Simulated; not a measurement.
# CdTe: convergence and cost, part 2 of 4

Aim, for CdTe: relax the cell with several choices of functional, then relax the cell with several choices of dispersion correction.

DFT PBE, scalar-relativistic, plane waves, PAW for the base; runs at other levels say so in their headings and inputs. Steps at another level of theory say so in their titles or inputs.

## 4. Relaxing with functional PBEsol

File input.yaml:

```yaml
crystal:
  lattice:
    - [4.6246684451, 0.0, 0.0]
    - [-2.3123342226, 4.0050803575, 0.0]
    - [0.0, 0.0, 10.499976]
  atoms:
    - { symbol: Cd, position: [0.0, 0.493627, 0.6666666667] }
    - { symbol: Cd, position: [0.506373, 0.506373, 0.0] }
    - { symbol: Cd, position: [0.493627, 0.0, 0.3333333333] }
    - { symbol: Te, position: [0.0, 0.497123, 0.1666666667] }
    - { symbol: Te, position: [0.502877, 0.502877, 0.5] }
    - { symbol: Te, position: [0.497123, 0.0, 0.8333333333] }
basis:
  ecutwfc: 420
kpoints:
  mp_grid: { grid: [12, 12, 4] }
hamiltonian:
  xc: pbesol
scf:
  occupations: { method: gaussian, width: 0.1 }
output:
  forces: true
  stress: true
  eigenvalues: true
  write_density: true
  write_potential: true
  elf: true
  volumetric_format: npy
relax:
  adjacent_minimum: "off"
  f_tol: 0.01
  max_steps: 60
  cell: { stress_tol: 0.05 }
```

Command:

```sh
$ dft run input.yaml --threads 1 --pin off --max-ram 2560MiB --backend cpu --events-out ev --progress --plain --runs-dir out
```

The program printed:

```text
Warning: RAYON_NUM_THREADS=1 ignored (pool sized by the plan → 1); use --threads N
Engine: dft, x86_64-unknown-linux-gnu
Pseudopotentials: kind: paw
Pseudopotential: Cd, paw, valence charge 20, recommended cutoff 420 eV (normal), Cd.paw
Pseudopotential: Te, paw, valence charge 16, recommended cutoff 420 eV (normal), Te.paw
Functional definition: PBEsol
  exchange = pbesol_x
  correlation = pbesol_c
Crystal: 6 atoms, lattice volume = 194.482 Å³
Basis set: ecut = 420 eV, 3821 PW (Γ), exchange–correlation on 64×64×144 points (8 copies of the dense FFT grid, shifted against one another)
Bands: 65, of which v1, the nominal top of the filled ones, is band 54 counted from 1 (53 counted from 0)
Symmetry: 6 space group operations
Space group: P3121 (ITA 152), of the structure as read, at distance tolerance 5.8e-5 Å
k-points: 69 of 576 (time reversal used)
Non-local potential: Cd, projectors of the file, l = 0: 3, l = 1: 2, l = 2: 2, l = 3: 1
Non-local potential: Te, projectors of the file, l = 0: 2, l = 1: 2, l = 2: 2, l = 3: 2
PAW form: soft (Blöchl's): semilocal exchange-correlation on the pseudo side does not see the compensation charge
PAW frozen core: Cd, regenerated for the run's functional, and the local potential with it (the file was generated under x = pbe(κ = 0.804, μ = 0.2195149727645171), c = pbe(β = 0.06672455060314922))
PAW frozen core: Te, regenerated for the run's functional, and the local potential with it (the file was generated under x = pbe(κ = 0.804, μ = 0.2195149727645171), c = pbe(β = 0.06672455060314922))
PAW one-centre angular grid: Cd, 590 points (default); XC on 64 Gauss nodes
PAW one-centre angular grid: Te, 590 points (default); XC on 64 Gauss nodes
Initial density: superposition of atomic densities (neutral atoms: chi_scale 0, normalization atom), corrected by the library's trained network
Initial wavefunctions: pseudopotential atomic-orbital guess
Functional: x = pbesol(κ = 0.804, μ = 0.12345679012345678), c = pbesol(β = 0.046)
SCF iter   1: F=—  HF=-45258.438996 eV  |F-HF|=—  |Δ(HF+E_count)|=         —  Δρ=3.72e-3  dr2=2.98e-2  ethr=1.77e-3  ⟨swp⟩=7.7  Hψ=17767  notcnv=0  defer=58
preconditioner: auto → Resta (q_TF=auto, 2.474 Å⁻¹)  ε∞=4.3  [insulator: Δε(μ)=0.584 eV  Ē_g=10.830 eV  σ=0.100 eV  W_gap=0.83  n_scr=50 (ndim 8)  ℏωp=19.6 eV  f_vac=0.062  D(μ)=0.09/eV (n_scr^D=0)  ε∞_Penn≈4.3]
SCF iter   2: F=—  HF=-45258.430573 eV  |F-HF|=—  |Δ(HF+E_count)|=   8.42e-3  Δρ=1.51e-3  dr2=6.95e-3  ethr=2.76e-5  ⟨swp⟩=2.0  Hψ=7037  notcnv=0  defer=67
SCF iter   3: F=—  HF=-45258.429311 eV  |F-HF|=—  |Δ(HF+E_count)|=   1.26e-3  Δρ=3.76e-4  dr2=3.39e-4  ethr=6.43e-6  ⟨swp⟩=2.0  Hψ=6021  notcnv=0  defer=67
SCF iter   4: F=—  HF=-45258.429359 eV  |F-HF|=—  |Δ(HF+E_count)|=   4.80e-5  Δρ=1.56e-4  dr2=5.86e-5  ethr=3.14e-7  ⟨swp⟩=2.7  Hψ=7118  notcnv=0  defer=67
SCF iter   5: F=—  HF=-45258.429506 eV  |F-HF|=—  |Δ(HF+E_count)|=   1.47e-4  Δρ=4.72e-5  dr2=5.22e-6  ethr=5.42e-8  ⟨swp⟩=2.0  Hψ=6035  notcnv=0  defer=67
SCF iter   6: F=—  HF=-45258.429510 eV  |F-HF|=—  |Δ(HF+E_count)|=   4.46e-6  Δρ=1.36e-5  dr2=3.17e-7  ethr=4.83e-9  ⟨swp⟩=2.0  Hψ=6037  notcnv=0  defer=67
SCF iter   7: F=-45258.429510 eV  HF=-45258.429510 eV  |F-HF|=3.00e-9  |Δ(HF+E_count)|=   7.10e-8  Δρ=2.80e-6  dr2=1.47e-8  ethr=9.26e-11  ⟨swp⟩=15.1  Hψ=32993  notcnv=0
SCF 1 converged in 7 iterations: F = -45258.429510 eV  dr2 = 1.47e-8
relax step   1: F+E_penalty+E_count = -45258.42951033 eV  Δ(F+E_penalty+E_count) = +0.000e0 eV  max|allowed force component| = 1.068e-2 eV/Å  Δτ_max = 0.0000 Å  P = -2.685 GPa  Ω = 194.482 Å³  (7 SCF iters, dr2 threshold 1.00e-7 eV, accepted)
Crystal: 6 atoms, lattice volume = 175.199 Å³
Basis set: ecut = 420 eV, 3435 PW (Γ), exchange–correlation on 64×64×144 points (8 copies of the dense FFT grid, shifted against one another)
Initial density: handed on by an earlier stage of this run
Initial wavefunctions: those handed on with the density
iter 1 solved again at ethr=4.76e-6 eV; its pass at ethr=3.10e-3 eV (dr2=5.15e-3 eV) is discarded
SCF iter   1: F=—  HF=-45258.508734 eV  |F-HF|=—  |Δ(HF+E_count)|=         —  Δρ=2.22e-3  dr2=6.87e-3  ethr=4.76e-6  ⟨swp⟩=2.8  Hψ=23654  notcnv=0
preconditioner: auto → Resta (q_TF=auto, 2.517 Å⁻¹)  ε∞=4.3  [insulator: Δε(μ)=0.206 eV  Ē_g=11.297 eV  σ=0.100 eV  W_gap=0.85  n_scr=50 (ndim 8)  ℏωp=20.6 eV  f_vac=0.013  D(μ)=0.02/eV (n_scr^D=0)  ε∞_Penn≈4.3]
SCF iter   2: F=—  HF=-45258.507720 eV  |F-HF|=—  |Δ(HF+E_count)|=   1.01e-3  Δρ=1.17e-3  dr2=2.22e-3  ethr=4.76e-6  ⟨swp⟩=1.7  Hψ=5626  notcnv=0
SCF iter   3: F=—  HF=-45258.507428 eV  |F-HF|=—  |Δ(HF+E_count)|=   2.92e-4  Δρ=2.31e-4  dr2=1.14e-4  ethr=2.06e-6  ⟨swp⟩=1.8  Hψ=5076  notcnv=0
SCF iter   4: F=—  HF=-45258.507580 eV  |F-HF|=—  |Δ(HF+E_count)|=   1.52e-4  Δρ=8.66e-5  dr2=1.33e-5  ethr=1.06e-7  ⟨swp⟩=2.0  Hψ=6348  notcnv=0
SCF iter   5: F=—  HF=-45258.507582 eV  |F-HF|=—  |Δ(HF+E_count)|=   2.06e-6  Δρ=2.95e-5  dr2=1.07e-6  ethr=1.23e-8  ⟨swp⟩=2.0  Hψ=7979  notcnv=0
SCF iter   6: F=-45258.507583 eV  HF=-45258.507583 eV  |F-HF|=7.41e-9  |Δ(HF+E_count)|=   2.11e-7  Δρ=4.21e-6  dr2=2.60e-8  ethr=5.56e-10  ⟨swp⟩=11.7  Hψ=31784  notcnv=0
SCF 2 converged in 6 iterations: F = -45258.507583 eV  dr2 = 2.60e-8
relax step   2: F+E_penalty+E_count = -45258.50758268 eV  Δ(F+E_penalty+E_count) = -7.807e-2 eV  max|allowed force component| = 1.086e-2 eV/Å  Δτ_max = 0.0010 Å  P = +1.924 GPa  Ω = 175.199 Å³  energy of the carried Pulay correction = +3.641e-3 eV  (6 SCF iters, dr2 threshold 6.00e-7 eV, accepted)
Crystal: 6 atoms, lattice volume = 182.755 Å³
Basis set: ecut = 420 eV, 3581 PW (Γ), exchange–correlation on 64×64×144 points (8 copies of the dense FFT grid, shifted against one another)
iter 1 solved again at ethr=9.59e-7 eV; its pass at ethr=3.10e-3 eV (dr2=1.04e-3 eV) is discarded
SCF iter   1: F=—  HF=-45258.544231 eV  |F-HF|=—  |Δ(HF+E_count)|=         —  Δρ=9.76e-4  dr2=1.40e-3  ethr=9.59e-7  ⟨swp⟩=3.8  Hψ=25661  notcnv=0
preconditioner: auto → Kerker (q_TF=auto, 2.499 Å⁻¹)  [metal: Δε(μ)=0.086 eV  Ē_g=11.123 eV  σ=0.100 eV  W_gap=0.42  n_scr=50 (ndim 8)  ℏωp=20.2 eV  f_vac=0.025  D(μ)=0.06/eV (n_scr^D=0)]
SCF iter   2: F=—  HF=-45258.544061 eV  |F-HF|=—  |Δ(HF+E_count)|=   1.70e-4  Δρ=5.31e-4  dr2=4.99e-4  ethr=9.59e-7  ⟨swp⟩=2.0  Hψ=5864  notcnv=0
SCF iter   3: F=—  HF=-45258.544124 eV  |F-HF|=—  |Δ(HF+E_count)|=   6.26e-5  Δρ=1.50e-4  dr2=5.68e-5  ethr=4.62e-7  ⟨swp⟩=1.1  Hψ=4489  notcnv=0
SCF iter   4: F=—  HF=-45258.544128 eV  |F-HF|=—  |Δ(HF+E_count)|=   4.01e-6  Δρ=5.63e-5  dr2=9.28e-6  ethr=5.26e-8  ⟨swp⟩=2.0  Hψ=6322  notcnv=0
SCF iter   5: F=—  HF=-45258.544128 eV  |F-HF|=—  |Δ(HF+E_count)|=   5.50e-7  Δρ=1.99e-5  dr2=6.55e-7  ethr=8.60e-9  ⟨swp⟩=2.0  Hψ=6349  notcnv=0
SCF iter   6: F=-45258.544128 eV  HF=-45258.544128 eV  |F-HF|=1.62e-8  |Δ(HF+E_count)|=   8.46e-8  Δρ=3.29e-6  dr2=2.86e-8  ethr=5.56e-10  ⟨swp⟩=11.2  Hψ=30878  notcnv=0
SCF 3 converged in 6 iterations: F = -45258.544128 eV  dr2 = 2.86e-8
relax step   3: F+E_penalty+E_count = -45258.54412846 eV  Δ(F+E_penalty+E_count) = -3.655e-2 eV  max|allowed force component| = 1.645e-3 eV/Å  Δτ_max = 0.0006 Å  P = -0.231 GPa  Ω = 182.755 Å³  energy of the carried Pulay correction = +2.170e-3 eV  (6 SCF iters, dr2 threshold 6.00e-7 eV, accepted)
Crystal: 6 atoms, lattice volume = 181.842 Å³
iter 1 solved again at ethr=1.46e-7 eV; its pass at ethr=3.10e-3 eV (dr2=1.58e-4 eV) is discarded
SCF iter   1: F=—  HF=-45258.544844 eV  |F-HF|=—  |Δ(HF+E_count)|=         —  Δρ=2.14e-4  dr2=4.96e-5  ethr=1.46e-7  ⟨swp⟩=3.0  Hψ=20607  notcnv=0
preconditioner: auto → Kerker (q_TF=auto, 2.501 Å⁻¹)  [metal: Δε(μ)=0.098 eV  Ē_g=11.139 eV  σ=0.100 eV  W_gap=0.48  n_scr=50 (ndim 8)  ℏωp=20.2 eV  f_vac=0.020  D(μ)=0.06/eV (n_scr^D=0)]
SCF iter   2: F=—  HF=-45258.544971 eV  |F-HF|=—  |Δ(HF+E_count)|=   1.27e-4  Δρ=1.14e-4  dr2=1.48e-5  ethr=4.59e-8  ⟨swp⟩=2.0  Hψ=5578  notcnv=0
SCF iter   3: F=—  HF=-45258.544970 eV  |F-HF|=—  |Δ(HF+E_count)|=   1.24e-6  Δρ=2.56e-5  dr2=1.55e-6  ethr=1.37e-8  ⟨swp⟩=2.2  Hψ=6379  notcnv=0
SCF iter   4: F=—  HF=-45258.544970 eV  |F-HF|=—  |Δ(HF+E_count)|=   1.11e-7  Δρ=1.13e-5  dr2=3.05e-7  ethr=1.44e-9  ⟨swp⟩=2.2  Hψ=6734  notcnv=0
SCF iter   5: F=-45258.544970 eV  HF=-45258.544970 eV  |F-HF|=4.66e-9  |Δ(HF+E_count)|=   3.14e-9  Δρ=3.60e-6  dr2=2.97e-8  ethr=1.36e-10  ⟨swp⟩=10.6  Hψ=29392  notcnv=0
SCF 4 converged in 5 iterations: F = -45258.544970 eV  dr2 = 2.97e-8
relax step   4: F+E_penalty+E_count = -45258.54496983 eV  Δ(F+E_penalty+E_count) = -8.414e-4 eV  max|allowed force component| = 1.088e-3 eV/Å  Δτ_max = 0.0048 Å  P = -0.002 GPa  Ω = 181.842 Å³  energy of the carried Pulay correction = +2.344e-3 eV  (5 SCF iters, dr2 threshold 1.47e-7 eV, accepted)
Initial wavefunctions: pseudopotential atomic-orbital guess (no wavefunctions were taken with the density)
iter 1 solved again at ethr=2.90e-7 eV; its pass at ethr=3.10e-3 eV (dr2=3.13e-4 eV) is discarded
SCF iter   1: F=—  HF=-45258.542323 eV  |F-HF|=—  |Δ(HF+E_count)|=         —  Δρ=1.09e-4  dr2=3.55e-6  ethr=2.90e-7  ⟨swp⟩=3.9  Hψ=29283  notcnv=0
SCF iter   2: F=—  HF=-45258.542490 eV  |F-HF|=—  |Δ(HF+E_count)|=   1.67e-4  Δρ=5.27e-5  dr2=9.05e-7  ethr=3.29e-9  ⟨swp⟩=2.0  Hψ=8005  notcnv=0
SCF iter   3: F=—  HF=-45258.542490 eV  |F-HF|=—  |Δ(HF+E_count)|=   6.14e-7  Δρ=1.33e-5  dr2=8.39e-8  ethr=8.38e-10  ⟨swp⟩=2.1  Hψ=8225  notcnv=0
SCF iter   4: F=—  HF=-45258.542490 eV  |F-HF|=—  |Δ(HF+E_count)|=   2.34e-8  Δρ=1.21e-6  dr2=2.60e-9  ethr=7.77e-11  ⟨swp⟩=2.0  Hψ=5696  notcnv=0
SCF iter   5: F=—  HF=-45258.542490 eV  |F-HF|=—  |Δ(HF+E_count)|=  3.78e-10  Δρ=5.30e-7  dr2=5.51e-10  ethr=2.40e-12  ⟨swp⟩=2.0  Hψ=6341  notcnv=0
SCF iter   6: F=—  HF=-45258.542490 eV  |F-HF|=—  |Δ(HF+E_count)|=  5.82e-11  Δρ=1.58e-7  dr2=8.12e-11  ethr=1.00e-12  ⟨swp⟩=2.0  Hψ=7993  notcnv=0
SCF iter   7: F=-45258.542490 eV  HF=-45258.542490 eV  |F-HF|=1.46e-11  |Δ(HF+E_count)|=  1.46e-11  Δρ=3.37e-8  dr2=3.29e-12  ethr=1.00e-12  ⟨swp⟩=7.2  Hψ=19585  notcnv=0
SCF 5 converged in 7 iterations: F = -45258.542490 eV  dr2 = 3.29e-12
relax step   5: F+E_penalty+E_count = -45258.54249035 eV  Δ(F+E_penalty+E_count) = +2.479e-3 eV  max|allowed force component| = 1.085e-3 eV/Å  Δτ_max = 0.0000 Å  P = -0.001 GPa  Ω = 181.842 Å³  stress off target by 1.91e-2 GPa  SCF on the basis re-selected at this cell (its energy is not comparable with the rows above)  (7 SCF iters)
basis re-selected at this cell: Δ(F+E_penalty+E_count) = +2.479e-3 eV, ΔP = +0.001 GPa vs the last step (what re-selecting the basis moved, of the pressure what is left beyond the Pulay correction that the steps carried, after the strain that the cell walked since its last selection, with what the two solves' SCF thresholds leave and, on support functions, any second-order correction that the steps lacked; it is no measure of the basis error at this ecutwfc). This SCF's stress stands 1.91e-2 GPa from its target on what of the cell is left free (relax.cell.stress_tol is 5.00e-2 GPa) and its largest allowed force component is 1.09e-3 eV/Å (relax.f_tol is 1.00e-2 eV/Å): within both
SCF converged after 7 iterations
Free energy (F): -45258.542490 eV
Harris-Foulkes:  -45258.542490 eV  (|F-HF|=1.46e-11)
Internal energy: -45258.542208 eV  (E = F + TS)
E sigma→0 (E₀):  -45258.542349 eV
Entropy (-TS):   -0.000282 eV (-0.047 meV/atom)
Fermi energy:    9.174555 eV
--- Per-component energies (eV) ---
  E_band       = -2219.555092
  E_kinetic    = 2057.549185
  E_local      = -14790.100993  (includes V_loc(G=0)·N_el)
  E_nonlocal   = -813.587853
  E_hartree    = 7531.700115
  E_xc         = -896.069624
  E_vxc        = -975.154259  (∫ρ·V_xc dr)
  E_paw        = -25796.774966  (= ΣΔE_a)
  E_vpaw       = -2761.660842  (= ΣTr[D̂ρ^β])
  E_aug_tail   = -0.000486  (compensation charges beyond the density's cutoff)
  E_ewald      = -12553.407912
  E_core_change = 2.150325  (= ΣΔE_core)
  E_smearing   = -0.000282  (= −TS)
  E_closure    = 0.000000  (closes the sum)
  Σ components = -45258.542490   (vs F -45258.542490, Δ=0.00e0)
--- Forces (eV/Å), atoms counted from 1 ---
  atom   1  Cd    -0.00054266     0.00093992     0.00000000
  atom   2  Cd    -0.00054266    -0.00093992     0.00000000
  atom   3  Cd     0.00108533     0.00000000     0.00000000
  atom   4  Te     0.00004629    -0.00008018    -0.00000000
  atom   5  Te     0.00004629     0.00008018     0.00000000
  atom   6  Te    -0.00009259    -0.00000000     0.00000000
  max |Σ_I F_I| component: 5.57e-18 eV/Å
--- Stress (GPa, compression-positive) ---
        0.008398       0.000000       0.000000
        0.000000       0.008398       0.000000
        0.000000       0.000000      -0.019094
  P = ⅓ Tr σ = -0.0008 GPa (-0.008 kbar)
--- Band table (eV; the first three rows and the last of 69) ---
  k-point 0: bands = ["-93.1989", "-93.1989", "-93.1989", "-54.2975", "-54.2975", "-54.2975", "-54.2904", "-54.2903", "-54.2903", "-54.2878", "-54.2878", "-54.2875", "-27.1851", "-27.1851", "-27.1834", "-27.1760", "-27.1759", "-27.1759", "-27.1445", "-27.1445", "-27.1442", "-27.1245", "-27.1236", "-27.1236", "-27.1165", "-27.1154", "-27.1154", "-2.6358", "-1.9488", "-1.9488", "0.4723", "0.4723", "0.6424", "0.6424", "0.6477", "0.7116", "0.7317", "0.7645", "0.7649", "0.7649", "0.7849", "0.7849", "0.8388", "0.9398", "0.9398", "4.9884", "4.9884", "7.0878", "8.4426", "8.4426", "8.4873", "8.4873", "8.6483", "9.0244", "9.1983", "11.5102", "11.5102", "13.1740", "13.1740", "13.8429", "13.8429", "14.9488", "15.3109", "15.4426", "15.5967"]
  k-point 1: bands = ["-93.1989", "-93.1989", "-93.1989", "-54.2975", "-54.2975", "-54.2975", "-54.2904", "-54.2904", "-54.2903", "-54.2879", "-54.2877", "-54.2875", "-27.1855", "-27.1845", "-27.1835", "-27.1760", "-27.1759", "-27.1759", "-27.1446", "-27.1444", "-27.1442", "-27.1244", "-27.1239", "-27.1233", "-27.1164", "-27.1157", "-27.1151", "-2.5819", "-2.2009", "-1.7450", "0.4203", "0.5470", "0.6180", "0.6492", "0.6594", "0.6879", "0.7351", "0.7539", "0.7553", "0.7613", "0.7721", "0.8165", "0.8450", "0.8922", "1.0088", "4.3361", "5.8966", "7.1965", "7.9657", "8.0354", "8.4300", "8.4864", "8.6211", "8.9239", "10.0887", "11.3304", "11.5440", "12.8042", "13.6278", "13.7807", "14.4305", "14.6070", "14.9693", "15.1603", "15.3173"]
  k-point 2: bands = ["-93.1989", "-93.1989", "-93.1989", "-54.2975", "-54.2975", "-54.2975", "-54.2904", "-54.2904", "-54.2903", "-54.2879", "-54.2876", "-54.2876", "-27.1857", "-27.1840", "-27.1840", "-27.1760", "-27.1760", "-27.1759", "-27.1446", "-27.1443", "-27.1443", "-27.1242", "-27.1242", "-27.1232", "-27.1161", "-27.1161", "-27.1150", "-2.4282", "-2.4282", "-1.6656", "0.4018", "0.6071", "0.6263", "0.6263", "0.6555", "0.6555", "0.7436", "0.7436", "0.7531", "0.7531", "0.7747", "0.8274", "0.8628", "0.8628", "1.0485", "4.0903", "6.9414", "6.9414", "7.5068", "7.5068", "8.4287", "8.5543", "8.5543", "9.1006", "10.8622", "10.8622", "11.5434", "12.6812", "13.8545", "13.9259", "14.5399", "14.5399", "15.1301", "15.1301", "15.3156"]
  k-point 68: bands = ["-93.1989", "-93.1989", "-93.1989", "-54.2976", "-54.2976", "-54.2975", "-54.2905", "-54.2904", "-54.2904", "-54.2877", "-54.2877", "-54.2876", "-27.1853", "-27.1853", "-27.1838", "-27.1755", "-27.1755", "-27.1753", "-27.1440", "-27.1439", "-27.1439", "-27.1245", "-27.1239", "-27.1239", "-27.1156", "-27.1152", "-27.1152", "-1.8479", "-1.8479", "-1.8399", "0.4863", "0.6774", "0.6774", "0.6976", "0.6976", "0.7023", "0.7292", "0.7938", "0.7938", "0.8142", "0.8142", "0.8277", "1.1001", "1.2965", "1.2965", "4.0906", "5.1020", "5.1020", "6.2354", "6.2354", "6.4337", "6.4337", "7.4516", "8.3483", "11.6741", "11.6741", "11.7550", "12.9455", "13.5161", "13.5161", "14.2030", "15.2104", "15.4091", "15.4091", "16.7798"]
--- Relaxed structure (4 steps of the walk, 4 accepted, 1 SCFs on fresh bases) ---
  F+E_penalty+E_count = -45258.54249035 eV   max|allowed force component| = 1.085e-3 eV/Å   (the final SCF, on the basis selected at the relaxed cell)
  cell:  # Å, volume = 181.8424 Å³
    - [4.521350872678846, 2.8222626299759485e-11, -1.8603587516483548e-17]
    - [-2.260675436363864, 3.9156047151487106, 9.301793758282575e-18]
    - [-4.223810306765729e-17, -1.5666855818492275e-28, 10.271363607379289]
  atoms:
    - { symbol: Cd, position: [6.173909862382842e-17, 0.49476808047482457, 0.6666666666666666] }
    - { symbol: Cd, position: [0.5052319195251753, 0.5052319195251754, -2.2915332490497454e-20] }
    - { symbol: Cd, position: [0.49476808047482446, -8.859013088877437e-21, 0.3333333333333333] }
    - { symbol: Te, position: [1.5569868481426492e-18, 0.49739860500461525, 0.16666666666666663] }
    - { symbol: Te, position: [0.5026013949953847, 0.5026013949953846, 0.5] }
    - { symbol: Te, position: [0.4973986050046152, -5.601278986169123e-21, 0.8333333333333334] }
```

It took 12 min on 1 thread of Intel Xeon at 2.50GHz (Skylake/Cascade Lake), shared host; peak memory 0.86 GiB.

Relaxation path:

| step | E - E(step 1) (eV/cell) | largest force component (eV/Å) | pressure (GPa) | volume (Å³) |
| --- | --- | --- | --- | --- |
| 1 | 0.0000 | 0.0107 | -2.68 | 194.48 |
| 2 | -0.0781 | 0.0109 | 1.92 | 175.20 |
| 3 | -0.1146 | 0.0016 | -0.23 | 182.75 |
| 4 | -0.1155 | 0.0011 | 0.00 | 181.84 |
| 5 | -0.1130 | 0.0011 | 0.00 | 181.84 |

Step 1 is the start. Step 5 repeats the geometry before it on a plane-wave basis chosen anew for that cell, so its energy need not be comparable with the rows above.

|  | before | after | change |
| --- | --- | --- | --- |
| a (Å) | 4.625 | 4.521 | -2.2 % |
| b (Å) | 4.625 | 4.521 | -2.2 % |
| c (Å) | 10.500 | 10.271 | -2.2 % |
| volume (Å³/atom) | 32.41 | 30.31 | -6.5 % |
| shortest distance (Å) | 2.894 | 2.831 | -2.2 % |
| space group (0.01 Å) | P3_121 | P3_121 | same |

Forces and stress were held to the start's 6 operations: a distortion of lower symmetry was not tested.

Density in a lattice plane of the grid's cell (edges 4.52 and 10.27 Å, at 0.495 of the third edge), which holds Cd and Te.

Ten even steps from '0' (0.03 e/Å³) to '9' (24.40 e/Å³):
```
0000131000
0000000000
0000000000
0000000000
0000000000
6200000002
9400000004
1000000000
0000121000
0000363000
0000121000
0000000000
0000000000
0000000000
0000000000
4100000001
6200000002
1000000000
0000131000
0000494000
```
Columns run along the first of these edges and rows up along the second, over one cell in 10 and 20 even steps from the bottom left corner. Atoms in the plane (fractional): Cd at (0.00, 0.67), Cd at (0.51, 1.00), Te at (1.00, 0.17), Te at (0.50, 0.50).

ELF in the same plane.

Values, 12 rows by 6 columns:
```
0.03 0.10 0.20 0.33 0.20 0.10
0.12 0.13 0.14 0.12 0.15 0.15
0.33 0.19 0.10 0.03 0.10 0.19
0.90 0.40 0.22 0.32 0.22 0.40
0.33 0.20 0.61 0.47 0.61 0.20
0.11 0.53 0.37 0.15 0.38 0.52
0.03 0.25 0.56 0.47 0.56 0.24
0.33 0.15 0.16 0.32 0.16 0.16
0.49 0.56 0.24 0.03 0.25 0.56
0.16 0.41 0.52 0.12 0.52 0.40
0.46 0.63 0.20 0.33 0.21 0.62
0.33 0.21 0.40 0.89 0.40 0.22
```
Columns run along the first of these edges and rows up along the second, over one cell in 6 and 12 even steps from the bottom left corner. Atoms in the plane (fractional): Cd at (0.00, 0.67), Cd at (0.51, 1.00), Te at (1.00, 0.17), Te at (0.50, 0.50).

Both are smooth fields of the valence electrons: close to the nuclei they are not physical.

Maxima of ELF outside the ion cores: 0.72 beside Te, off the lines to its neighbours, 1.4 Å from Te.

Read-out: -7543.0904 eV/atom at zero smearing, volume 30.31 Å³/atom and a gap of 0.10 eV on the mesh.

[end of part 2 of 4]
